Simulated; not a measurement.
# K3Pd: which structure is lowest

2 trial structures of K3Pd are relaxed, then compared.

Computed with an electronic-structure code (DFT PBE, scalar-relativistic, plane waves, PAW, unless a step's input says otherwise).

1 further run of the same task is left out (it didn't finish).

**1. The system as given**

Symmetry: I4/mmm, No. 139, tetragonal system. Conventional cell: a = 5.253 Å, b = 5.253 Å, c = 11.735 Å, α = 90.00°, β = 90.00°, γ = 90.00°. K (site symmetry 4/mmm) is surrounded by 4 Pd at 3.71 Å and 8 K at 3.94 Å. K (site symmetry -4m2) is surrounded by 8 K at 3.71 to 3.94 Å and 4 Pd at 3.94 Å. Pd (site symmetry 4/mmm) is surrounded by 12 K at 3.71 to 3.94 Å.

Structure file:

```cif
data_structure
_symmetry_space_group_name_H-M 'I4/mmm'
_symmetry_Int_Tables_number 139
_cell_length_a 5.2535
_cell_length_b 5.2535
_cell_length_c 11.7351
_cell_angle_alpha 90.000
_cell_angle_beta 90.000
_cell_angle_gamma 90.000
_cell_volume 323.88
loop_
_atom_site_label
_atom_site_type_symbol
_atom_site_symmetry_multiplicity
_atom_site_Wyckoff_symbol
_atom_site_fract_x
_atom_site_fract_y
_atom_site_fract_z
_atom_site_occupancy
K1 K 2 b 0.50000 0.50000 0.00000 1
K2 K 4 d 0.50000 0.00000 0.25000 1
Pd1 Pd 2 a 0.00000 0.00000 0.00000 1
```

This is candidate A: TiAl3 (D0_22) type (I4/mmm, No. 139).

**2. A first look at the start (candidate A)**

input.yaml

```yaml
crystal:
  lattice:
    - [-2.6267499744, 2.6267499744, 5.8675453973]
    - [2.6267499744, -2.6267499744, 5.8675453973]
    - [2.6267499744, 2.6267499744, -5.8675453973]
  atoms:
    - { symbol: K, position: [0.5, 0.5, 0.0] }
    - { symbol: K, position: [0.25, 0.75, 0.5] }
    - { symbol: K, position: [0.75, 0.25, 0.5] }
    - { symbol: Pd, position: [0.0, 0.0, 0.0] }
basis:
  ecutwfc: 420
kpoints:
  mp_grid: { grid: [6, 6, 6] }
hamiltonian:
  xc: pbe
scf:
  occupations: { method: gaussian, width: 0.1 }
  lower_state_search: "off"
output:
  forces: true
  stress: true
  eigenvalues: true
```

Command:

```bash
dft run input.yaml --threads 1 --pin off --max-ram 2560MiB --backend cpu --events-out ev --progress --plain --runs-dir out
```

Log (excerpt; [...] marks lines left out):

```text
Warning: RAYON_NUM_THREADS=1 ignored (pool sized by the plan → 1); use --threads N
[...]
Pseudopotentials: kind: paw
Pseudopotential: K, paw, valence charge 9, recommended cutoff 420 eV (normal), K.paw
Pseudopotential: Pd, paw, valence charge 18, recommended cutoff 420 eV (normal), Pd.paw
Functional definition: PBE
[...]
Crystal: 4 atoms, lattice volume = 161.940 Å³
Basis set: ecut = 420 eV, 3139 PW (Γ), exchange–correlation on 96×96×96 points (8 copies of the dense FFT grid, shifted against one another)
Bands: 27, of which v1, the nominal top of the filled ones, is band 23 counted from 1 (22 counted from 0)
Symmetry: 16 space group operations
Space group: I4/mmm (ITA 139), of the structure as read, at distance tolerance 5.5e-5 Å
[...]
SCF converged after 8 iterations
Free energy (F): -11585.395501 eV
[...]
E sigma→0 (E₀):  -11585.391006 eV
Entropy (-TS):   -0.008989 eV (-2.247 meV/atom)
Fermi energy:    4.872230 eV
[...]
--- Forces (eV/Å), atoms counted from 1 ---
  atom   1  K      0.00000000     0.00000000    -0.00000000
  atom   2  K      0.00000000     0.00000000     0.00000000
  atom   3  K      0.00000000     0.00000000     0.00000000
  atom   4  Pd     0.00000000     0.00000000    -0.00000000
[...]
--- Stress (GPa, compression-positive) ---
        0.324373       0.000000       0.000000
        0.000000       0.324373       0.000000
       -0.000000       0.000000      -1.185062
  P = ⅓ Tr σ = -0.1788 GPa (-1.788 kbar)
--- Band table (eV; the first three rows and the last of 30) ---
[... band rows left out ...]
[...]
```

Run time: 1.9 s. Hardware: 1 thread of AMD EPYC 9B45 (Zen 5), shared host; peak memory 0.48 GiB.

The probe gives pressure -0.2 GPa, largest force 0.00 eV/Å, gap on this mesh none (metal). The gap decides the next run's mesh: 12×12×12 points.

**3. Relaxing cell and atoms (candidate A)**

Edit input.yaml of step 2 so:

```diff
@@ -13,3 +13,3 @@
 kpoints:
-  mp_grid: { grid: [6, 6, 6] }
+  mp_grid: { grid: [12, 12, 12] }
 hamiltonian:
@@ -18,3 +18,2 @@
   occupations: { method: gaussian, width: 0.1 }
-  lower_state_search: "off"
 output:
@@ -23 +22,6 @@
   eigenvalues: true
+relax:
+  adjacent_minimum: "off"
+  f_tol: 0.01
+  max_steps: 80
+  cell: { stress_tol: 0.05 }
```

Command:

```bash
dft run input.yaml --threads 1 --pin off --max-ram 2560MiB --backend cpu --events-out ev --progress --plain --runs-dir out
```

Log:

```text
Warning: RAYON_NUM_THREADS=1 ignored (pool sized by the plan → 1); use --threads N
Engine: dft, x86_64-unknown-linux-gnu
[... 4 set-up lines as earlier in the session ...]
  parameter kappa = 0.804
  parameter beta = 0.06672455060314922
  exchange = pbe_x(kappa = kappa, mu = beta*pi^2/3)
  correlation = pbe_c(beta = beta)
Crystal: 4 atoms, lattice volume = 161.940 Å³
Basis set: ecut = 420 eV, 3139 PW (Γ), exchange–correlation on 96×96×96 points (8 copies of the dense FFT grid, shifted against one another)
Bands: 27, of which v1, the nominal top of the filled ones, is band 23 counted from 1 (22 counted from 0)
[... 2 set-up lines as earlier in the session ...]
k-points: 163 of 1728
Non-local potential: K, projectors of the file, l = 0: 3, l = 1: 2, l = 2: 2
Non-local potential: Pd, projectors of the file, l = 0: 2, l = 1: 2, l = 2: 2, l = 3: 1
PAW form: soft (Blöchl's): semilocal exchange-correlation on the pseudo side does not see the compensation charge
PAW one-centre angular grid: K, 110 points (default); XC on 64 Gauss nodes
PAW one-centre angular grid: Pd, 590 points (default); XC on 64 Gauss nodes
Initial density: superposition of atomic densities (neutral atoms: chi_scale 0, normalization atom), corrected by the library's trained network
Initial wavefunctions: pseudopotential atomic-orbital guess
Functional: x = pbe(κ = 0.804, μ = 0.2195149727645171), c = pbe(β = 0.06672455060314922)
SCF iter   1: F=—  HF=-11585.395080 eV  |F-HF|=—  |Δ(HF+E_count)|=         —  Δρ=3.46e-3  dr2=2.68e-2  ethr=1.77e-3  ⟨swp⟩=6.4  Hψ=19300  notcnv=0
preconditioner: auto → Kerker (q_TF=auto, 2.204 Å⁻¹)  [metal: Δε(μ)=0.005 eV  Ē_g=11.128 eV  σ=0.100 eV  W_gap=0.03  n_scr=32 (ndim 8)  ℏωp=16.2 eV  f_vac=0.000  D(μ)=1.66/eV (n_scr^D=10)]
SCF iter   2: F=—  HF=-11585.393439 eV  |F-HF|=—  |Δ(HF+E_count)|=   1.64e-3  Δρ=1.87e-3  dr2=6.31e-3  ethr=5.96e-5  ⟨swp⟩=2.0  Hψ=6625  notcnv=0  defer=2
SCF iter   3: F=—  HF=-11585.392789 eV  |F-HF|=—  |Δ(HF+E_count)|=   6.50e-4  Δρ=6.43e-4  dr2=5.32e-4  ethr=1.40e-5  ⟨swp⟩=2.0  Hψ=5241  notcnv=0  defer=5
SCF iter   4: F=—  HF=-11585.393106 eV  |F-HF|=—  |Δ(HF+E_count)|=   3.17e-4  Δρ=1.49e-4  dr2=6.41e-5  ethr=1.18e-6  ⟨swp⟩=2.3  Hψ=6369  notcnv=0  defer=5
SCF iter   5: F=—  HF=-11585.393051 eV  |F-HF|=—  |Δ(HF+E_count)|=   5.49e-5  Δρ=4.33e-5  dr2=6.10e-6  ethr=1.42e-7  ⟨swp⟩=2.2  Hψ=6261  notcnv=0  defer=5
SCF iter   6: F=—  HF=-11585.393051 eV  |F-HF|=—  |Δ(HF+E_count)|=   8.25e-8  Δρ=2.56e-5  dr2=3.10e-6  ethr=1.36e-8  ⟨swp⟩=2.0  Hψ=5407  notcnv=0  defer=5
SCF iter   7: F=—  HF=-11585.393051 eV  |F-HF|=—  |Δ(HF+E_count)|=   5.60e-7  Δρ=6.02e-6  dr2=1.20e-7  ethr=6.88e-9  ⟨swp⟩=2.0  Hψ=5436  notcnv=0  defer=5
SCF iter   8: F=-11585.393051 eV  HF=-11585.393051 eV  |F-HF|=7.73e-10  |Δ(HF+E_count)|=   1.50e-8  Δρ=1.75e-6  dr2=1.01e-8  ethr=2.22e-10  ⟨swp⟩=5.3  Hψ=16270  notcnv=0
SCF 1 converged in 8 iterations: F = -11585.393051 eV  dr2 = 1.01e-8
relax step   1: F+E_penalty+E_count = -11585.39305073 eV  Δ(F+E_penalty+E_count) = +0.000e0 eV  max|allowed force component| = 2.602e-18 eV/Å  Δτ_max = 0.0000 Å  P = -0.152 GPa  Ω = 161.940 Å³  (8 SCF iters, dr2 threshold 1.00e-7 eV, accepted)
Crystal: 4 atoms, lattice volume = 161.404 Å³
Basis set: ecut = 420 eV, 3171 PW (Γ), exchange–correlation on 96×96×96 points (8 copies of the dense FFT grid, shifted against one another)
Initial density: handed on by an earlier stage of this run
Initial wavefunctions: those handed on with the density
iter 1 solved again at ethr=4.89e-6 eV; its pass at ethr=3.10e-3 eV (dr2=2.20e-3 eV) is discarded
SCF iter   1: F=—  HF=-11585.422425 eV  |F-HF|=—  |Δ(HF+E_count)|=         —  Δρ=1.06e-3  dr2=2.17e-3  ethr=4.89e-6  ⟨swp⟩=2.4  Hψ=25871  notcnv=0
preconditioner: auto → Kerker (q_TF=auto, 2.205 Å⁻¹)  [metal: Δε(μ)=0.032 eV  Ē_g=11.110 eV  σ=0.100 eV  W_gap=0.18  n_scr=32 (ndim 8)  ℏωp=16.3 eV  f_vac=0.000  D(μ)=1.71/eV (n_scr^D=10)]
SCF iter   2: F=—  HF=-11585.422110 eV  |F-HF|=—  |Δ(HF+E_count)|=   3.15e-4  Δρ=6.04e-4  dr2=4.86e-4  ethr=4.82e-6  ⟨swp⟩=2.0  Hψ=5324  notcnv=0
SCF iter   3: F=—  HF=-11585.422040 eV  |F-HF|=—  |Δ(HF+E_count)|=   7.02e-5  Δρ=2.97e-4  dr2=1.90e-4  ethr=1.08e-6  ⟨swp⟩=2.0  Hψ=6776  notcnv=0
SCF iter   4: F=—  HF=-11585.421911 eV  |F-HF|=—  |Δ(HF+E_count)|=   1.29e-4  Δρ=7.61e-5  dr2=2.95e-5  ethr=4.21e-7  ⟨swp⟩=2.0  Hψ=5386  notcnv=0
SCF iter   5: F=—  HF=-11585.421904 eV  |F-HF|=—  |Δ(HF+E_count)|=   6.90e-6  Δρ=3.22e-5  dr2=4.85e-6  ethr=6.55e-8  ⟨swp⟩=2.0  Hψ=5314  notcnv=0
SCF iter   6: F=-11585.421902 eV  HF=-11585.421902 eV  |F-HF|=1.10e-8  |Δ(HF+E_count)|=   1.73e-6  Δρ=1.08e-5  dr2=1.74e-7  ethr=8.89e-10  ⟨swp⟩=4.4  Hψ=20726  notcnv=0
SCF 2 converged in 6 iterations: F = -11585.421902 eV  dr2 = 1.74e-7
relax step   2: F+E_penalty+E_count = -11585.42190199 eV  Δ(F+E_penalty+E_count) = -2.885e-2 eV  max|allowed force component| = 3.469e-18 eV/Å  Δτ_max = 0.0000 Å  P = -0.168 GPa  Ω = 161.404 Å³  energy of the carried Pulay correction = +2.114e-5 eV  (6 SCF iters, dr2 threshold 4.00e-7 eV, accepted)
Crystal: 4 atoms, lattice volume = 157.945 Å³
Basis set: ecut = 420 eV, 3051 PW (Γ), exchange–correlation on 96×96×96 points (8 copies of the dense FFT grid, shifted against one another)
iter 1 solved again at ethr=1.15e-4 eV; its pass at ethr=3.10e-3 eV (dr2=5.18e-2 eV) is discarded
SCF iter   1: F=—  HF=-11585.481476 eV  |F-HF|=—  |Δ(HF+E_count)|=         —  Δρ=4.27e-3  dr2=5.15e-2  ethr=1.15e-4  ⟨swp⟩=1.0  Hψ=25489  notcnv=0
preconditioner: auto → Kerker (q_TF=auto, 2.213 Å⁻¹)  [metal: Δε(μ)=0.005 eV  Ē_g=11.133 eV  σ=0.100 eV  W_gap=0.03  n_scr=30 (ndim 8)  ℏωp=16.5 eV  f_vac=0.000  D(μ)=1.91/eV (n_scr^D=10)]
SCF iter   2: F=—  HF=-11585.475354 eV  |F-HF|=—  |Δ(HF+E_count)|=   6.12e-3  Δρ=2.58e-3  dr2=8.58e-3  ethr=1.15e-4  ⟨swp⟩=2.0  Hψ=5335  notcnv=0
SCF iter   3: F=—  HF=-11585.474023 eV  |F-HF|=—  |Δ(HF+E_count)|=   1.33e-3  Δρ=9.16e-4  dr2=1.61e-3  ethr=1.91e-5  ⟨swp⟩=2.0  Hψ=5695  notcnv=0  defer=1
SCF iter   4: F=—  HF=-11585.473710 eV  |F-HF|=—  |Δ(HF+E_count)|=   3.13e-4  Δρ=2.04e-4  dr2=2.10e-4  ethr=3.57e-6  ⟨swp⟩=2.0  Hψ=5313  notcnv=0  defer=1
SCF iter   5: F=—  HF=-11585.473566 eV  |F-HF|=—  |Δ(HF+E_count)|=   1.43e-4  Δρ=6.76e-5  dr2=3.62e-5  ethr=4.66e-7  ⟨swp⟩=2.0  Hψ=5152  notcnv=0  defer=1
SCF iter   6: F=—  HF=-11585.473553 eV  |F-HF|=—  |Δ(HF+E_count)|=   1.34e-5  Δρ=2.40e-5  dr2=1.75e-6  ethr=8.04e-8  ⟨swp⟩=2.1  Hψ=5662  notcnv=0  defer=1
SCF iter   7: F=-11585.473553 eV  HF=-11585.473553 eV  |F-HF|=9.05e-9  |Δ(HF+E_count)|=   6.81e-8  Δρ=6.65e-6  dr2=1.26e-7  ethr=8.89e-10  ⟨swp⟩=6.6  Hψ=19636  notcnv=0
SCF 3 converged in 7 iterations: F = -11585.473553 eV  dr2 = 1.26e-7
relax step   3: F+E_penalty+E_count = -11585.47355302 eV  Δ(F+E_penalty+E_count) = -5.165e-2 eV  max|allowed force component| = 1.084e-18 eV/Å  Δτ_max = 0.0000 Å  P = -0.060 GPa  Ω = 157.945 Å³  energy of the carried Pulay correction = +1.616e-4 eV  (7 SCF iters, dr2 threshold 4.00e-7 eV, accepted)
[... from here on, the SCF cycles and remarks between the steps are left out ...]
relax step   4: F+E_penalty+E_count = -11585.50496601 eV  Δ(F+E_penalty+E_count) = -3.141e-2 eV  max|allowed force component| = 2.602e-18 eV/Å  Δτ_max = 0.0000 Å  P = +0.080 GPa  Ω = 154.663 Å³  energy of the carried Pulay correction = +2.977e-4 eV  (7 SCF iters, dr2 threshold 4.00e-7 eV, accepted)
relax step   5: F+E_penalty+E_count = -11585.52138685 eV  Δ(F+E_penalty+E_count) = -1.642e-2 eV  max|allowed force component| = 2.602e-18 eV/Å  Δτ_max = 0.0000 Å  P = +0.149 GPa  Ω = 152.975 Å³  energy of the carried Pulay correction = +3.682e-4 eV  (7 SCF iters, dr2 threshold 1.64e-7 eV, accepted)
relax step   6: F+E_penalty+E_count = -11585.52633431 eV  Δ(F+E_penalty+E_count) = -4.947e-3 eV  max|allowed force component| = 4.337e-18 eV/Å  Δτ_max = 0.0000 Å  P = -0.106 GPa  Ω = 156.519 Å³  energy of the carried Pulay correction = +2.176e-4 eV  (8 SCF iters, dr2 threshold 1.21e-7 eV, accepted)
relax step   7: F+E_penalty+E_count = -11585.52773381 eV  Δ(F+E_penalty+E_count) = -1.400e-3 eV  max|allowed force component| = 7.373e-18 eV/Å  Δτ_max = 0.0000 Å  P = +0.004 GPa  Ω = 154.511 Å³  energy of the carried Pulay correction = +3.017e-4 eV  (7 SCF iters, dr2 threshold 5.44e-8 eV, accepted)
relax step   8: F+E_penalty+E_count = -11585.52789428 eV  Δ(F+E_penalty+E_count) = -1.605e-4 eV  max|allowed force component| = 4.770e-18 eV/Å  Δτ_max = 0.0000 Å  P = +0.005 GPa  Ω = 154.318 Å³  energy of the carried Pulay correction = +3.096e-4 eV  (9 SCF iters, accepted)
relax step   9: F+E_penalty+E_count = -11585.53024775 eV  Δ(F+E_penalty+E_count) = -2.353e-3 eV  max|allowed force component| = 2.385e-18 eV/Å  Δτ_max = 0.0000 Å  P = +0.056 GPa  Ω = 154.318 Å³  stress off target by 8.31e-2 GPa  SCF on the basis re-selected at this cell (its energy is not comparable with the rows above)  (7 SCF iters)
relax step  10: F+E_penalty+E_count = -11585.53194056 eV  Δ(F+E_penalty+E_count) = -1.693e-3 eV  max|allowed force component| = 1.301e-18 eV/Å  Δτ_max = 0.0000 Å  P = +0.037 GPa  Ω = 154.569 Å³  energy of the carried Pulay correction = -1.509e-5 eV  (7 SCF iters, dr2 threshold 1.73e-8 eV, accepted)
relax step  11: F+E_penalty+E_count = -11585.53340570 eV  Δ(F+E_penalty+E_count) = -1.465e-3 eV  max|allowed force component| = 3.036e-18 eV/Å  Δτ_max = 0.0000 Å  P = +0.025 GPa  Ω = 154.712 Å³  energy of the carried Pulay correction = -2.812e-5 eV  (8 SCF iters, dr2 threshold 7.49e-9 eV, accepted)
relax step  12: F+E_penalty+E_count = -11585.53349859 eV  Δ(F+E_penalty+E_count) = -9.289e-5 eV  max|allowed force component| = 6.505e-19 eV/Å  Δτ_max = 0.0000 Å  P = +0.006 GPa  Ω = 154.998 Å³  energy of the carried Pulay correction = -4.310e-5 eV  (9 SCF iters, accepted)
relax step  13: F+E_penalty+E_count = -11585.53350617 eV  Δ(F+E_penalty+E_count) = -7.577e-6 eV  max|allowed force component| = 1.301e-18 eV/Å  Δτ_max = 0.0000 Å  P = -0.001 GPa  Ω = 155.124 Å³  energy of the carried Pulay correction = -4.797e-5 eV  (8 SCF iters, accepted)
iter 1 solved again at ethr=1.70e-7 eV; its pass at ethr=3.10e-3 eV (dr2=7.66e-5 eV) is discarded
SCF iter   1: F=—  HF=-11585.532874 eV  |F-HF|=—  |Δ(HF+E_count)|=         —  Δρ=1.33e-4  dr2=1.66e-6  ethr=1.70e-7  ⟨swp⟩=3.3  Hψ=30053  notcnv=0
preconditioner: auto → Kerker (q_TF=auto, 2.220 Å⁻¹)  [metal: Δε(μ)=0.003 eV  Ē_g=11.261 eV  σ=0.100 eV  W_gap=0.02  n_scr=26 (ndim 8)  ℏωp=16.6 eV  f_vac=0.000  D(μ)=3.26/eV (n_scr^D=14)]
SCF iter   2: F=—  HF=-11585.533309 eV  |F-HF|=—  |Δ(HF+E_count)|=   4.36e-4  Δρ=6.64e-5  dr2=4.93e-7  ethr=3.69e-9  ⟨swp⟩=2.5  Hψ=7467  notcnv=0
SCF iter   3: F=—  HF=-11585.533417 eV  |F-HF|=—  |Δ(HF+E_count)|=   1.07e-4  Δρ=1.75e-5  dr2=2.76e-7  ethr=1.10e-9  ⟨swp⟩=2.0  Hψ=7592  notcnv=0
SCF iter   4: F=—  HF=-11585.533421 eV  |F-HF|=—  |Δ(HF+E_count)|=   4.09e-6  Δρ=3.49e-6  dr2=2.62e-9  ethr=6.14e-10  ⟨swp⟩=2.0  Hψ=5301  notcnv=0
SCF iter   5: F=—  HF=-11585.533421 eV  |F-HF|=—  |Δ(HF+E_count)|=   2.25e-7  Δρ=3.08e-7  dr2=3.25e-10  ethr=5.82e-12  ⟨swp⟩=2.0  Hψ=7935  notcnv=0
SCF iter   6: F=—  HF=-11585.533421 eV  |F-HF|=—  |Δ(HF+E_count)|=  2.18e-11  Δρ=1.70e-7  dr2=1.43e-10  ethr=1.00e-12  ⟨swp⟩=1.0  Hψ=4401  notcnv=0
SCF iter   7: F=-11585.533421 eV  HF=-11585.533421 eV  |F-HF|=9.09e-12  |Δ(HF+E_count)|=  5.64e-11  Δρ=3.92e-8  dr2=5.84e-12  ethr=1.00e-12  ⟨swp⟩=3.0  Hψ=15609  notcnv=0
SCF 14 converged in 7 iterations: F = -11585.533421 eV  dr2 = 5.84e-12
relax step  14: F+E_penalty+E_count = -11585.53342082 eV  Δ(F+E_penalty+E_count) = +8.535e-5 eV  max|allowed force component| = 3.903e-18 eV/Å  Δτ_max = 0.0000 Å  P = -0.000 GPa  Ω = 155.124 Å³  stress off target by 8.67e-4 GPa  SCF on the basis re-selected at this cell (its energy is not comparable with the rows above)  (7 SCF iters)
basis re-selected at this cell: Δ(F+E_penalty+E_count) = +8.535e-5 eV, ΔP = +0.001 GPa vs the last step (what re-selecting the basis moved, of the pressure what is left beyond the Pulay correction that the steps carried, after the strain that the cell walked since its last selection, with what the two solves' SCF thresholds leave and, on support functions, any second-order correction that the steps lacked; it is no measure of the basis error at this ecutwfc). This SCF's stress stands 8.67e-4 GPa from its target on what of the cell is left free (relax.cell.stress_tol is 5.00e-2 GPa) and its largest allowed force component is 3.90e-18 eV/Å (relax.f_tol is 1.00e-2 eV/Å): within both
SCF converged after 7 iterations
Free energy (F): -11585.533421 eV
Harris-Foulkes:  -11585.533421 eV  (|F-HF|=9.09e-12)
Internal energy: -11585.517138 eV  (E = F + TS)
E sigma→0 (E₀):  -11585.525279 eV
Entropy (-TS):   -0.016283 eV (-4.071 meV/atom)
Fermi energy:    5.130380 eV
--- Per-component energies (eV) ---
  E_band       = -710.908952
  E_kinetic    = 1276.825300
  E_local      = -5179.355628  (includes V_loc(G=0)·N_el)
  E_nonlocal   = 257.676628
  E_hartree    = 2028.082498
  E_xc         = -571.387197
  E_vxc        = -702.339609  (∫ρ·V_xc dr)
  E_paw        = -6097.903829  (= ΣΔE_a)
  E_vpaw       = -419.880858  (= ΣTr[D̂ρ^β])
  E_aug_tail   = 0.000195  (compensation charges beyond the density's cutoff)
  E_ewald      = -3299.455105
  E_smearing   = -0.016283  (= −TS)
  E_closure    = -0.000000  (closes the sum)
  Σ components = -11585.533421   (vs F -11585.533421, Δ=0.00e0)
--- Forces (eV/Å), atoms counted from 1 ---
  atom   1  K     -0.00000000     0.00000000     0.00000000
  atom   2  K      0.00000000     0.00000000     0.00000000
  atom   3  K      0.00000000     0.00000000     0.00000000
  atom   4  Pd    -0.00000000     0.00000000     0.00000000
  max |Σ_I F_I| component: 1.21e-17 eV/Å
--- Stress (GPa, compression-positive) ---
        0.000108       0.000000       0.000000
        0.000000       0.000108       0.000000
        0.000000       0.000000      -0.000867
  P = ⅓ Tr σ = -0.0002 GPa (-0.002 kbar)
--- Band table (eV; the first three rows and the last of 163) ---
  k-point 0: bands = ["-77.7853", "-43.5498", "-43.5498", "-43.5498", "-27.1907", "-26.4327", "-26.4197", "-10.7064", "-10.7056", "-10.7056", "-9.9797", "-9.9797", "-9.9787", "-9.8828", "-9.8826", "-9.8826", "2.2050", "3.7363", "3.7367", "3.7893", "3.7896", "3.7896", "7.0039", "7.0068", "7.0068", "7.8206", "7.8256"]
  k-point 1: bands = ["-77.7853", "-43.5498", "-43.5498", "-43.5498", "-27.1906", "-26.4325", "-26.4201", "-10.7079", "-10.7072", "-10.7049", "-9.9780", "-9.9771", "-9.9732", "-9.8909", "-9.8829", "-9.8828", "2.2744", "3.7395", "3.7425", "3.7818", "3.7932", "3.7934", "6.7149", "6.9877", "6.9902", "7.8529", "7.8580"]
  k-point 2: bands = ["-77.7853", "-43.5498", "-43.5498", "-43.5498", "-27.1902", "-26.4320", "-26.4210", "-10.7121", "-10.7114", "-10.7028", "-9.9732", "-9.9723", "-9.9555", "-9.9134", "-9.8836", "-9.8834", "2.4775", "3.7439", "3.7592", "3.7597", "3.8036", "3.8037", "6.2030", "6.9466", "6.9485", "7.7729", "7.9454"]
  k-point 162: bands = ["-77.7853", "-43.5498", "-43.5498", "-43.5498", "-27.1888", "-26.4298", "-26.4246", "-10.7285", "-10.7285", "-10.6933", "-10.0050", "-9.9478", "-9.9478", "-9.8920", "-9.8920", "-9.8823", "3.6035", "3.6525", "3.8272", "3.8434", "3.8434", "3.9538", "4.8171", "6.4953", "6.8207", "6.8207", "7.0628"]
--- Relaxed structure (12 steps of the walk, 12 accepted, 2 SCFs on fresh bases) ---
  F+E_penalty+E_count = -11585.53342082 eV   max|allowed force component| = 3.903e-18 eV/Å   (the final SCF, on the basis selected at the relaxed cell)
  cell:  # Å, volume = 155.1239 Å³
    - [-3.0143522506749694, 3.0143522506749694, 4.268061345373104]
    - [3.0143522506749694, -3.0143522506749694, 4.268061345373104]
    - [3.0143522506749694, 3.0143522506749694, -4.268061345373104]
  atoms:
    - { symbol: K, position: [0.49999999999999994, 0.49999999999999994, -2.3010914362739863e-34] }
    - { symbol: K, position: [0.24999999999999997, 0.7499999999999999, 0.49999999999999994] }
    - { symbol: K, position: [0.7499999999999999, 0.24999999999999997, 0.49999999999999994] }
    - { symbol: Pd, position: [-1.75771483933781e-35, -7.839362648746803e-35, -9.325193307760455e-35] }
```

Wall time 2.5 min (1 thread of AMD EPYC 9B45 (Zen 5), shared host); peak memory 0.86 GiB.

Relaxation path:

| step | energy from step 1 (eV/cell) | largest force component (eV/Å) | pressure (GPa) | volume (Å³) |
| --- | --- | --- | --- | --- |
| 1 | 0.0000 | 0.0000 | -0.15 | 161.94 |
| 2 | -0.0289 | 0.0000 | -0.17 | 161.40 |
| 3 | -0.0805 | 0.0000 | -0.06 | 157.94 |
| 4 | -0.1119 | 0.0000 | 0.08 | 154.66 |
| 5 | -0.1283 | 0.0000 | 0.15 | 152.97 |
| 6 | -0.1333 | 0.0000 | -0.11 | 156.52 |
| 7 | -0.1347 | 0.0000 | 0.00 | 154.51 |
| 8 | -0.1348 | 0.0000 | 0.00 | 154.32 |
| 9 | -0.1372 | 0.0000 | 0.06 | 154.32 |
| 10 | -0.1389 | 0.0000 | 0.04 | 154.57 |
| 11 | -0.1404 | 0.0000 | 0.02 | 154.71 |
| 12 | -0.1404 | 0.0000 | 0.01 | 155.00 |
| 13 | -0.1405 | 0.0000 | 0.00 | 155.12 |
| 14 | -0.1404 | 0.0000 | 0.00 | 155.12 |

Step 1 is the start. Steps 9, 14 each repeat the geometry before them on a plane-wave basis chosen anew, so the energy can jump there without any move.

Lengths and angles in the start's conventional setting:

|  | before | after | change |
| --- | --- | --- | --- |
| a (Å) | 5.253 | 6.029 | +14.8 % |
| b (Å) | 5.253 | 6.029 | +14.8 % |
| c (Å) | 11.735 | 8.536 | -27.3 % |
| volume (Å³/atom) | 40.48 | 38.78 | -4.2 % |
| shortest distance (Å) | 3.715 | 3.693 | -0.6 % |
| space group (0.01 Å) | I4/mmm | Fm-3m | changed |

The run keeps the 16 symmetry operations of the start, so it could not have lowered the symmetry.

(Part 1 of 4 ends here.)
